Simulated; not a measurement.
## Molecular dynamics of Cu₁₆WO₈F₆

input.yaml

```yaml
accuracy: low
crystal:
  lattice:
    - [6.038126, 0.0, 0.0]
    - [0.0, 8.5392, 0.0]
    - [0.0, 0.0, 20.528595]
  atoms:
    - { symbol: Cu, position: [1.0, 0.375, 0.1222457] }
    - { symbol: Cu, position: [0.5, 0.375, 0.1222457] }
    - { symbol: Cu, position: [0.25, 0.125, 0.0487125] }
    - { symbol: Cu, position: [0.75, 0.125, 0.0487125] }
    - { symbol: O, position: [0.0, 0.0, 0.0487125] }
    - { symbol: O, position: [0.5, 0.25, 0.0487125] }
    - { symbol: Cu, position: [0.5, 0.375, 0.2693119] }
    - { symbol: Cu, position: [1.0, 0.375, 0.2693119] }
    - { symbol: Cu, position: [0.75, 0.125, 0.1957788] }
    - { symbol: Cu, position: [0.25, 0.125, 0.1957788] }
    - { symbol: O, position: [0.5, 0.0, 0.1957788] }
    - { symbol: O, position: [1.0, 0.25, 0.1957788] }
    - { symbol: Cu, position: [1.0, 0.875, 0.1222457] }
    - { symbol: Cu, position: [0.5, 0.875, 0.1222457] }
    - { symbol: Cu, position: [0.25, 0.625, 0.0487125] }
    - { symbol: Cu, position: [0.75, 0.625, 0.0487125] }
    - { symbol: O, position: [0.0, 0.5, 0.0487125] }
    - { symbol: O, position: [0.5, 0.75, 0.0487125] }
    - { symbol: Cu, position: [0.5, 0.875, 0.2693119] }
    - { symbol: Cu, position: [1.0, 0.875, 0.2693119] }
    - { symbol: Cu, position: [0.75, 0.625, 0.1957788] }
    - { symbol: Cu, position: [0.25, 0.625, 0.1957788] }
    - { symbol: O, position: [0.5, 0.5, 0.1957788] }
    - { symbol: O, position: [1.0, 0.75, 0.1957788] }
    - { symbol: W, position: [0.7489523, 0.1284391, 0.5489029] }
    - { symbol: F, position: [0.7489523, 0.1284391, 0.4597589] }
    - { symbol: F, position: [0.8260444, -0.0788177, 0.5489029] }
    - { symbol: F, position: [1.0420576, 0.1829514, 0.5489029] }
    - { symbol: F, position: [0.6718602, 0.3356958, 0.5489029] }
    - { symbol: F, position: [0.4558469, 0.0739267, 0.5489029] }
    - { symbol: F, position: [0.7489523, 0.1284391, 0.6380468] }
basis:
  ecutwfc: 420.0
kpoints:
  mp_grid: { grid: [2, 1, 1] }
hamiltonian:
  xc: pbesol
  pseudopotentials: { kind: paw, paw: { folder: soft_1 } }
scf:
  occupations: { method: fermi_dirac, width: 0.02 }
  lower_state_search: "off"
md:
  timestep: 1.5
  n_steps: 370
  ensemble: nve
  initial_velocities: zero
  seed: 988112
  initial_site_velocities:
    - { site: 24, velocity: [0.001741, 0.0, -0.004784] }
    - { site: 25, velocity: [0.001741, 0.0, -0.004784] }
    - { site: 26, velocity: [0.001741, 0.0, -0.004784] }
    - { site: 27, velocity: [0.001741, 0.0, -0.004784] }
    - { site: 28, velocity: [0.001741, 0.0, -0.004784] }
    - { site: 29, velocity: [0.001741, 0.0, -0.004784] }
    - { site: 30, velocity: [0.001741, 0.0, -0.004784] }
  constraints: [{ sites: [2, 3, 4, 5, 14, 15, 16, 17] }]
```

Run as:

```bash
$ dft run input.yaml --threads 4 --pin off --max-ram 10240MiB --backend cpu --events-out ev --progress --plain --runs-dir out
```

It starts from an unrelaxed structure (largest force component 0.94 eV/Å).

Output, in part (step lines):

```
md step     0: t =     0.00 fs  T =   134.5 K  F+E_penalty+E_count = -124948.69684431 eV  E_kin = 0.400014 eV  conserved = -124948.29683064 eV  (36 SCF iters)
md step     1: t =     1.50 fs  T =   135.5 K  F+E_penalty+E_count = -124948.69954725 eV  E_kin = 0.402698 eV  conserved = -124948.29684940 eV  (9 SCF iters)
md step     2: t =     3.00 fs  T =   137.9 K  F+E_penalty+E_count = -124948.70702373 eV  E_kin = 0.410120 eV  conserved = -124948.29690327 eV  (10 SCF iters)
md step     3: t =     4.50 fs  T =   141.8 K  F+E_penalty+E_count = -124948.71842266 eV  E_kin = 0.421440 eV  conserved = -124948.29698288 eV  (11 SCF iters)
md step     4: t =     6.00 fs  T =   146.5 K  F+E_penalty+E_count = -124948.73248391 eV  E_kin = 0.435409 eV  conserved = -124948.29707479 eV  (11 SCF iters)
md step     5: t =     7.50 fs  T =   151.6 K  F+E_penalty+E_count = -124948.74774712 eV  E_kin = 0.450583 eV  conserved = -124948.29716452 eV  (4 SCF iters)
md step     6: t =     9.00 fs  T =   156.6 K  F+E_penalty+E_count = -124948.76278041 eV  E_kin = 0.465541 eV  conserved = -124948.29723919 eV  (5 SCF iters)
md step     7: t =    10.50 fs  T =   161.2 K  F+E_penalty+E_count = -124948.77638699 eV  E_kin = 0.479098 eV  conserved = -124948.29728926 eV  (4 SCF iters)
[... lines left out ...]
```

The steps, from the saved trajectory:

```json
{"time (fs)": "0", "T (K)": "135", "potential energy less start (eV)": "0.000", "conserved less start (meV/atom)": "0.00"}
{"time (fs)": "18", "T (K)": "173", "potential energy less start (eV)": "-0.113", "conserved less start (meV/atom)": "-0.01"}
{"time (fs)": "36", "T (K)": "214", "potential energy less start (eV)": "-0.237", "conserved less start (meV/atom)": "-0.01"}
{"time (fs)": "54", "T (K)": "259", "potential energy less start (eV)": "-0.369", "conserved less start (meV/atom)": "-0.01"}
{"time (fs)": "72", "T (K)": "330", "potential energy less start (eV)": "-0.580", "conserved less start (meV/atom)": "0.00"}
{"time (fs)": "90", "T (K)": "447", "potential energy less start (eV)": "-0.929", "conserved less start (meV/atom)": "-0.01"}
{"time (fs)": "108", "T (K)": "552", "potential energy less start (eV)": "-1.241", "conserved less start (meV/atom)": "-0.01"}
{"time (fs)": "126", "T (K)": "618", "potential energy less start (eV)": "-1.436", "conserved less start (meV/atom)": "-0.02"}
{"time (fs)": "144", "T (K)": "594", "potential energy less start (eV)": "-1.366", "conserved less start (meV/atom)": "-0.02"}
{"time (fs)": "162", "T (K)": "431", "potential energy less start (eV)": "-0.881", "conserved less start (meV/atom)": "-0.01"}
{"time (fs)": "180", "T (K)": "345", "potential energy less start (eV)": "-0.626", "conserved less start (meV/atom)": "0.00"}
{"time (fs)": "198", "T (K)": "474", "potential energy less start (eV)": "-1.009", "conserved less start (meV/atom)": "-0.02"}
{"time (fs)": "216", "T (K)": "572", "potential energy less start (eV)": "-1.302", "conserved less start (meV/atom)": "-0.02"}
{"time (fs)": "234", "T (K)": "554", "potential energy less start (eV)": "-1.249", "conserved less start (meV/atom)": "-0.02"}
{"time (fs)": "252", "T (K)": "447", "potential energy less start (eV)": "-0.928", "conserved less start (meV/atom)": "-0.01"}
{"time (fs)": "270", "T (K)": "310", "potential energy less start (eV)": "-0.523", "conserved less start (meV/atom)": "-0.01"}
{"time (fs)": "288", "T (K)": "222", "potential energy less start (eV)": "-0.262", "conserved less start (meV/atom)": "-0.01"}
{"time (fs)": "306", "T (K)": "253", "potential energy less start (eV)": "-0.353", "conserved less start (meV/atom)": "-0.01"}
{"time (fs)": "324", "T (K)": "390", "potential energy less start (eV)": "-0.760", "conserved less start (meV/atom)": "-0.01"}
{"time (fs)": "342", "T (K)": "554", "potential energy less start (eV)": "-1.249", "conserved less start (meV/atom)": "-0.02"}
{"time (fs)": "360", "T (K)": "579", "potential energy less start (eV)": "-1.323", "conserved less start (meV/atom)": "-0.03"}
{"time (fs)": "378", "T (K)": "435", "potential energy less start (eV)": "-0.895", "conserved less start (meV/atom)": "-0.02"}
{"time (fs)": "396", "T (K)": "337", "potential energy less start (eV)": "-0.603", "conserved less start (meV/atom)": "0.00"}
{"time (fs)": "414", "T (K)": "449", "potential energy less start (eV)": "-0.935", "conserved less start (meV/atom)": "-0.01"}
{"time (fs)": "432", "T (K)": "615", "potential energy less start (eV)": "-1.429", "conserved less start (meV/atom)": "-0.03"}
{"time (fs)": "450", "T (K)": "633", "potential energy less start (eV)": "-1.482", "conserved less start (meV/atom)": "-0.02"}
{"time (fs)": "468", "T (K)": "605", "potential energy less start (eV)": "-1.398", "conserved less start (meV/atom)": "-0.02"}
{"time (fs)": "486", "T (K)": "528", "potential energy less start (eV)": "-1.170", "conserved less start (meV/atom)": "0.00"}
{"time (fs)": "504", "T (K)": "496", "potential energy less start (eV)": "-1.074", "conserved less start (meV/atom)": "-0.02"}
{"time (fs)": "522", "T (K)": "425", "potential energy less start (eV)": "-0.863", "conserved less start (meV/atom)": "-0.01"}
{"time (fs)": "540", "T (K)": "417", "potential energy less start (eV)": "-0.841", "conserved less start (meV/atom)": "-0.02"}
```

All steps were run. The conserved energy stayed within 0.028 meV per atom of its start (net change -0.0064 meV per atom), so the integration is sound. A run of 0.56 ps of so small a system gives no equilibrium averages. Limits of this set-up: coarse k mesh, slab without dipole correction, no dispersion correction for a molecule that may bind weakly, PAW files made for another functional, a typed lattice constant that wasn't relaxed here, low accuracy level.

Mean squared displacements from the first frame to the last: Cu 0.02 Å², O 0.01 Å², W 8.84 Å², F 10.55 Å².

Last frame:

```xyz
31
Lattice="6.0381 0.0000 0.0000 0.0000 8.5392 0.0000 0.0000 0.0000 20.5286" Properties=species:S:1:pos:R:3
Cu 6.031 3.140 2.389
Cu 3.035 3.288 2.386
Cu 1.510 1.067 1.000
Cu 4.529 1.067 1.000
O 0.000 0.000 1.000
O 3.019 2.135 1.000
Cu 2.847 3.105 5.476
Cu 6.191 3.273 5.500
Cu 4.433 1.074 3.939
Cu 1.488 1.126 4.004
O 2.927 -0.023 4.085
O 5.957 2.138 4.038
Cu 6.065 7.437 2.453
Cu 2.986 7.549 2.389
Cu 1.510 5.337 1.000
Cu 4.529 5.337 1.000
O 0.000 4.270 1.000
O 3.019 6.404 1.000
Cu 3.194 7.318 5.494
Cu 5.797 7.649 5.628
Cu 4.592 5.404 4.047
Cu 1.539 5.344 4.042
O 3.096 4.293 4.052
O 6.112 6.496 4.213
W 5.505 1.059 8.462
F 5.687 0.730 6.544
F 7.036 0.041 8.511
F 6.509 2.621 8.305
F 3.983 2.074 8.213
F 4.444 -0.461 8.390
F 5.464 1.161 10.274
```

The run took 58 min on 4 threads of Arm Neoverse V1 (shared host), peak memory 2.8 GiB.
